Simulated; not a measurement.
# Ta2C: symmetry broken, then relaxed

The task, for Ta2C: disturb the structure and relax it again.

Method: DFT PBE, scalar-relativistic, plane waves, PAW.

1 further run of the same task is left out (set aside as unsound or not needed).

### Step 1. The system as given

It takes space group P-3m1 (No. 164, trigonal). The conventional cell has a = 3.122 Å, b = 3.122 Å, c = 4.961 Å, α = 90.00°, β = 90.00°, γ = 120.00°. Ta (site symmetry 3m) has 3 C at 2.20 Å as nearest neighbours. Around C (site symmetry -3m) lie 6 Ta at 2.20 Å.

Coordinates:

```
Ta C
1.0
     3.12226    0.00000    0.00000
    -1.56113    2.70396    0.00000
     0.00000    0.00000    4.96103
Ta C
2 1
Direct
  0.33333 0.66667 0.25270
  0.66667 0.33333 0.74730
  0.00000 0.00000 0.00000
```

It is the result of an earlier relaxation at this level (volume 13.96 Å³/atom; gap on the mesh: none (metal)).

### Step 2. The reference cell

Reference values: F = -20117.2999 eV; pressure 0.00 GPa; largest force 0.024 eV/Å; gap on the mesh none (metal). It was computed beforehand with the settings of the runs below.

### Step 3. The disturbance

All Ta atoms moved 0.3 Å in one direction. Displacements in the unstrained cell, with the mean shift removed:

```
atom  ux (Å)  uy (Å)  uz (Å)
 Ta1   0.086   0.015  -0.049
 Ta2   0.086   0.015  -0.049
  C3  -0.172  -0.030   0.098
```

### Step 4. Single point of the disturbed structure

File input.yaml:

```yaml
crystal:
  lattice:
    - [3.1222583856, 0.0, 0.0]
    - [-1.5611291928, 2.7039550791, 0.0]
    - [0.0, 0.0, 4.961027497]
  atoms:
    - { symbol: Ta, position: [0.3636749448, 0.6722972581, 0.2428641805] }
    - { symbol: Ta, position: [0.6970082781, 0.3389639248, 0.7374610469] }
    - { symbol: C, position: [-0.0606832229, -0.0112611828, 0.0196747725] }
basis:
  ecutwfc: 420
kpoints:
  mp_grid: { grid: [12, 12, 8] }
hamiltonian:
  xc: pbe
scf:
  occupations: { method: gaussian, width: 0.15 }
output:
  forces: true
  stress: true
  eigenvalues: true
```

The run is started by

```
> dft run input.yaml --threads 1 --pin off --max-ram 2560MiB --backend cpu --events-out ev --progress --plain --runs-dir out
```

Standard output:

```text
Warning: RAYON_NUM_THREADS=1 ignored (pool sized by the plan → 1); use --threads N
Engine: dft, x86_64-unknown-linux-gnu
Pseudopotentials: kind: paw
Pseudopotential: Ta, paw, valence charge 13, recommended cutoff 420 eV (normal), Ta.paw
Pseudopotential: C, paw, valence charge 4, recommended cutoff 420 eV (normal), C.paw
Functional definition: PBE
  parameter kappa = 0.804
  parameter beta = 0.06672455060314922
  exchange = pbe_x(kappa = kappa, mu = beta*pi^2/3)
  correlation = pbe_c(beta = beta)
Crystal: 3 atoms, lattice volume = 41.883 Å³
Basis set: ecut = 420 eV, 809 PW (Γ), exchange–correlation on 48×48×72 points (8 copies of the dense FFT grid, shifted against one another)
Bands: 19, of which v1, the nominal top of the filled ones, is band 15 counted from 1 (14 counted from 0)
Symmetry: 1 space group operations
Space group: P1 (ITA 1), of the structure as read, at distance tolerance 3.5e-5 Å
k-points: 580 of 1152 (time reversal used)
Non-local potential: Ta, projectors of the file, l = 0: 3, l = 1: 2, l = 2: 2, l = 3: 1
Non-local potential: C, projectors of the file, l = 0: 2, l = 1: 2, l = 2: 1
PAW form: soft (Blöchl's): semilocal exchange-correlation on the pseudo side does not see the compensation charge
PAW one-centre angular grid: Ta, 590 points (default); XC on 64 Gauss nodes
PAW one-centre angular grid: C, 110 points (default); XC on 64 Gauss nodes
Initial density: superposition of atomic densities (neutral atoms: chi_scale 0, normalization atom), corrected by the library's trained network
Initial wavefunctions: pseudopotential atomic-orbital guess
Functional: x = pbe(κ = 0.804, μ = 0.2195149727645171), c = pbe(β = 0.06672455060314922)
SCF iter   1: F=—  HF=-20116.477559 eV  |F-HF|=—  |Δ(HF+E_count)|=         —  Δρ=7.45e-3  dr2=2.27e-2  ethr=1.77e-3  ⟨swp⟩=5.0  Hψ=49698  notcnv=0
preconditioner: auto → Kerker (q_TF=auto, 2.581 Å⁻¹)  [metal: Δε(μ)=0.009 eV  Ē_g=7.076 eV  σ=0.150 eV  W_gap=0.04  n_scr=10 (ndim 8)  ℏωp=21.5 eV  f_vac=0.000  D(μ)=0.65/eV (n_scr^D=2)]
SCF iter   2: F=—  HF=-20116.473473 eV  |F-HF|=—  |Δ(HF+E_count)|=   4.09e-3  Δρ=3.80e-3  dr2=4.79e-3  ethr=7.55e-5  ⟨swp⟩=1.1  Hψ=15736  notcnv=0
SCF iter   3: F=—  HF=-20116.472773 eV  |F-HF|=—  |Δ(HF+E_count)|=   7.00e-4  Δρ=1.18e-3  dr2=5.36e-4  ethr=1.60e-5  ⟨swp⟩=2.2  Hψ=14675  notcnv=0
SCF iter   4: F=—  HF=-20116.472673 eV  |F-HF|=—  |Δ(HF+E_count)|=   9.98e-5  Δρ=1.56e-4  dr2=9.22e-6  ethr=1.79e-6  ⟨swp⟩=2.4  Hψ=14100  notcnv=0
SCF iter   5: F=—  HF=-20116.472672 eV  |F-HF|=—  |Δ(HF+E_count)|=   1.46e-6  Δρ=3.60e-5  dr2=6.28e-7  ethr=3.07e-8  ⟨swp⟩=2.0  Hψ=14800  notcnv=0
SCF iter   6: F=-20116.472672 eV  HF=-20116.472672 eV  |F-HF|=1.36e-8  |Δ(HF+E_count)|=   1.15e-7  Δρ=7.09e-6  dr2=2.36e-8  ethr=3.33e-10  ⟨swp⟩=6.0  Hψ=49504  notcnv=0
SCF 1 converged in 6 iterations: F = -20116.472672 eV  dr2 = 2.36e-8
SCF converged after 6 iterations
Free energy (F): -20116.472672 eV
Harris-Foulkes:  -20116.472672 eV  (|F-HF|=1.36e-8)
Internal energy: -20116.465326 eV  (E = F + TS)
E sigma→0 (E₀):  -20116.468999 eV
Entropy (-TS):   -0.007346 eV (-2.449 meV/atom)
Fermi energy:    18.232949 eV
--- Per-component energies (eV) ---
  E_band       = -199.244379
  E_kinetic    = 822.854494
  E_local      = -1217.356529  (includes V_loc(G=0)·N_el)
  E_nonlocal   = 55.849917
  E_hartree    = 421.082822
  E_xc         = -486.505194
  E_vxc        = -469.634598  (∫ρ·V_xc dr)
  E_paw        = -16892.679781  (= ΣΔE_a)
  E_vpaw       = -233.121546  (= ΣTr[D̂ρ^β])
  E_aug_tail   = 0.000307  (compensation charges beyond the density's cutoff)
  E_ewald      = -2819.711363
  E_smearing   = -0.007346  (= −TS)
  E_closure    = -0.000000  (closes the sum)
  Σ components = -20116.472672   (vs F -20116.472672, Δ=0.00e0)
--- Forces (eV/Å), atoms counted from 1 ---
  atom   1  Ta    -3.22210291    -1.24728194     2.42030994
  atom   2  Ta    -1.65389105    -0.00261170     0.49361665
  atom   3  C      4.87592643     1.24988477    -2.91389952
  max |Σ_I F_I| component: 6.75e-5 eV/Å
--- Stress (GPa, compression-positive) ---
       10.271478       6.356805      -6.396974
        6.356805       4.236504      -5.120754
       -6.396973      -5.120753       8.532277
  P = ⅓ Tr σ = 7.6801 GPa (76.801 kbar)
--- Band table (eV; the first three rows and the last of 580) ---
  k-point 0: bands = ["-49.6457", "-49.4641", "-16.5825", "-15.9445", "-15.9363", "-15.8405", "-15.7728", "-15.7159", "5.3177", "11.4325", "14.4092", "14.4826", "15.2945", "17.8769", "18.5214", "18.7760", "19.0730", "19.2193", "20.8414"]
  k-point 1: bands = ["-49.6448", "-49.4650", "-16.5528", "-15.9411", "-15.9333", "-15.8475", "-15.7757", "-15.7462", "5.3805", "11.3207", "14.3908", "14.4508", "15.3716", "17.7436", "18.4863", "18.6199", "19.1657", "19.3828", "20.9797"]
  k-point 2: bands = ["-49.6428", "-49.4671", "-16.4680", "-15.9343", "-15.9262", "-15.8805", "-15.8148", "-15.7829", "5.5401", "11.0473", "14.3421", "14.3790", "15.6001", "17.4319", "18.2947", "18.3379", "19.5050", "19.8564", "21.2978"]
  k-point 579: bands = ["-49.6068", "-49.4357", "-16.5661", "-16.5001", "-16.0404", "-16.0115", "-15.9703", "-15.8862", "6.9133", "11.5062", "13.4423", "14.3538", "15.9015", "17.0328", "17.2161", "19.4861", "20.4234", "22.3627", "22.8937"]
```

Wall time 23 s (1 thread of Intel Xeon Platinum 8488C (Sapphire Rapids), shared host); peak memory 0.77 GiB.

### Step 5. Changed: xc_grid 4

input.yaml: that of step 4 with these lines changed.

```diff
@@ -11,2 +11,3 @@
   ecutwfc: 420
+  xc_grid: 4
 kpoints:
@@ -19,3 +20,3 @@
   forces: true
+  eigenvalues: true
   stress: true
-  eigenvalues: true
```

The run is started by

```
> dft run input.yaml --threads 1 --pin off --max-ram 2560MiB --backend cpu --events-out ev --progress --plain --runs-dir out
```

Standard output:

```text
Warning: RAYON_NUM_THREADS=1 ignored (pool sized by the plan → 1); use --threads N
Engine: dft, x86_64-unknown-linux-gnu
Pseudopotentials: kind: paw
Pseudopotential: Ta, paw, valence charge 13, recommended cutoff 420 eV (normal), Ta.paw
Pseudopotential: C, paw, valence charge 4, recommended cutoff 420 eV (normal), C.paw
Functional definition: PBE
  parameter kappa = 0.804
  parameter beta = 0.06672455060314922
  exchange = pbe_x(kappa = kappa, mu = beta*pi^2/3)
  correlation = pbe_c(beta = beta)
Crystal: 3 atoms, lattice volume = 41.883 Å³
Basis set: ecut = 420 eV, 809 PW (Γ), exchange–correlation on 96×96×144 points (64 copies of the dense FFT grid, shifted against one another)
Bands: 19, of which v1, the nominal top of the filled ones, is band 15 counted from 1 (14 counted from 0)
Symmetry: 1 space group operations
Space group: P1 (ITA 1), of the structure as read, at distance tolerance 3.5e-5 Å
k-points: 580 of 1152 (time reversal used)
Non-local potential: Ta, projectors of the file, l = 0: 3, l = 1: 2, l = 2: 2, l = 3: 1
Non-local potential: C, projectors of the file, l = 0: 2, l = 1: 2, l = 2: 1
PAW form: soft (Blöchl's): semilocal exchange-correlation on the pseudo side does not see the compensation charge
PAW one-centre angular grid: Ta, 590 points (default); XC on 64 Gauss nodes
PAW one-centre angular grid: C, 110 points (default); XC on 64 Gauss nodes
Initial density: superposition of atomic densities (neutral atoms: chi_scale 0, normalization atom), corrected by the library's trained network
Initial wavefunctions: pseudopotential atomic-orbital guess
Functional: x = pbe(κ = 0.804, μ = 0.2195149727645171), c = pbe(β = 0.06672455060314922)
SCF iter   1: F=—  HF=-20116.477565 eV  |F-HF|=—  |Δ(HF+E_count)|=         —  Δρ=7.45e-3  dr2=2.27e-2  ethr=1.77e-3  ⟨swp⟩=5.0  Hψ=49698  notcnv=0
preconditioner: auto → Kerker (q_TF=auto, 2.581 Å⁻¹)  [metal: Δε(μ)=0.009 eV  Ē_g=7.076 eV  σ=0.150 eV  W_gap=0.04  n_scr=10 (ndim 8)  ℏωp=21.5 eV  f_vac=0.000  D(μ)=0.65/eV (n_scr^D=2)]
SCF iter   2: F=—  HF=-20116.473480 eV  |F-HF|=—  |Δ(HF+E_count)|=   4.08e-3  Δρ=3.80e-3  dr2=4.79e-3  ethr=7.55e-5  ⟨swp⟩=1.1  Hψ=15736  notcnv=0
SCF iter   3: F=—  HF=-20116.472780 eV  |F-HF|=—  |Δ(HF+E_count)|=   7.01e-4  Δρ=1.18e-3  dr2=5.36e-4  ethr=1.60e-5  ⟨swp⟩=2.2  Hψ=14675  notcnv=0
SCF iter   4: F=—  HF=-20116.472680 eV  |F-HF|=—  |Δ(HF+E_count)|=   9.98e-5  Δρ=1.56e-4  dr2=9.22e-6  ethr=1.79e-6  ⟨swp⟩=2.4  Hψ=14101  notcnv=0
SCF iter   5: F=—  HF=-20116.472679 eV  |F-HF|=—  |Δ(HF+E_count)|=   7.90e-7  Δρ=3.59e-5  dr2=6.26e-7  ethr=3.07e-8  ⟨swp⟩=2.0  Hψ=14800  notcnv=0
SCF iter   6: F=-20116.472679 eV  HF=-20116.472679 eV  |F-HF|=1.36e-8  |Δ(HF+E_count)|=   1.14e-7  Δρ=7.07e-6  dr2=2.35e-8  ethr=3.33e-10  ⟨swp⟩=6.0  Hψ=49503  notcnv=0
SCF 1 converged in 6 iterations: F = -20116.472679 eV  dr2 = 2.35e-8
SCF converged after 6 iterations
Free energy (F): -20116.472679 eV
Harris-Foulkes:  -20116.472679 eV  (|F-HF|=1.36e-8)
Internal energy: -20116.465333 eV  (E = F + TS)
E sigma→0 (E₀):  -20116.469006 eV
Entropy (-TS):   -0.007346 eV (-2.449 meV/atom)
Fermi energy:    18.232949 eV
--- Per-component energies (eV) ---
  E_band       = -199.244364
  E_kinetic    = 822.854487
  E_local      = -1217.356529  (includes V_loc(G=0)·N_el)
  E_nonlocal   = 55.849925
  E_hartree    = 421.082822
  E_xc         = -486.505201
  E_vxc        = -469.634582  (∫ρ·V_xc dr)
  E_paw        = -16892.679781  (= ΣΔE_a)
  E_vpaw       = -233.121547  (= ΣTr[D̂ρ^β])
  E_aug_tail   = 0.000307  (compensation charges beyond the density's cutoff)
  E_ewald      = -2819.711363
  E_smearing   = -0.007346  (= −TS)
  E_closure    = -0.000000  (closes the sum)
  Σ components = -20116.472679   (vs F -20116.472679, Δ=0.00e0)
--- Forces (eV/Å), atoms counted from 1 ---
  atom   1  Ta    -3.22210266    -1.24728274     2.42031246
  atom   2  Ta    -1.65389140    -0.00261222     0.49361442
  atom   3  C      4.87592683     1.24988614    -2.91390003
  max |Σ_I F_I| component: 6.72e-5 eV/Å
--- Stress (GPa, compression-positive) ---
       10.271504       6.356803      -6.396971
        6.356803       4.236528      -5.120755
       -6.396971      -5.120754       8.532299
  P = ⅓ Tr σ = 7.6801 GPa (76.801 kbar)
--- Band table (eV; the first three rows and the last of 580) ---
  k-point 0: bands = ["-49.6457", "-49.4641", "-16.5825", "-15.9445", "-15.9363", "-15.8405", "-15.7728", "-15.7159", "5.3177", "11.4325", "14.4092", "14.4827", "15.2945", "17.8769", "18.5214", "18.7760", "19.0730", "19.2193", "20.8414"]
  k-point 1: bands = ["-49.6448", "-49.4650", "-16.5528", "-15.9411", "-15.9333", "-15.8475", "-15.7757", "-15.7462", "5.3805", "11.3207", "14.3908", "14.4508", "15.3716", "17.7436", "18.4863", "18.6199", "19.1657", "19.3828", "20.9797"]
  k-point 2: bands = ["-49.6428", "-49.4671", "-16.4680", "-15.9343", "-15.9262", "-15.8805", "-15.8148", "-15.7829", "5.5401", "11.0473", "14.3421", "14.3790", "15.6001", "17.4319", "18.2947", "18.3379", "19.5050", "19.8564", "21.2978"]
  k-point 579: bands = ["-49.6068", "-49.4357", "-16.5661", "-16.5001", "-16.0404", "-16.0115", "-15.9703", "-15.8862", "6.9133", "11.5062", "13.4423", "14.3538", "15.9015", "17.0328", "17.2161", "19.4861", "20.4234", "22.3627", "22.8937"]
```

Wall time 23 s (1 thread of Intel Xeon Platinum 8488C (Sapphire Rapids), shared host); peak memory 0.81 GiB.

| run | ending | energy change | pressure (GPa) | gap (eV) | force (eV/Å) | cycles | time |
| --- | --- | --- | --- | --- | --- | --- | --- |
| step 4 | converged | 0 | 7.7 | 0.00 | 5.82 | 6 | 23 s |
| variant | converged | 0.0 meV/atom | 7.7 | 0.00 | 5.82 | 6 | 23 s |

Changing the numerical grids leaves the energy as it was (0.0 meV/atom).

(Continued in part 2 of 2.)
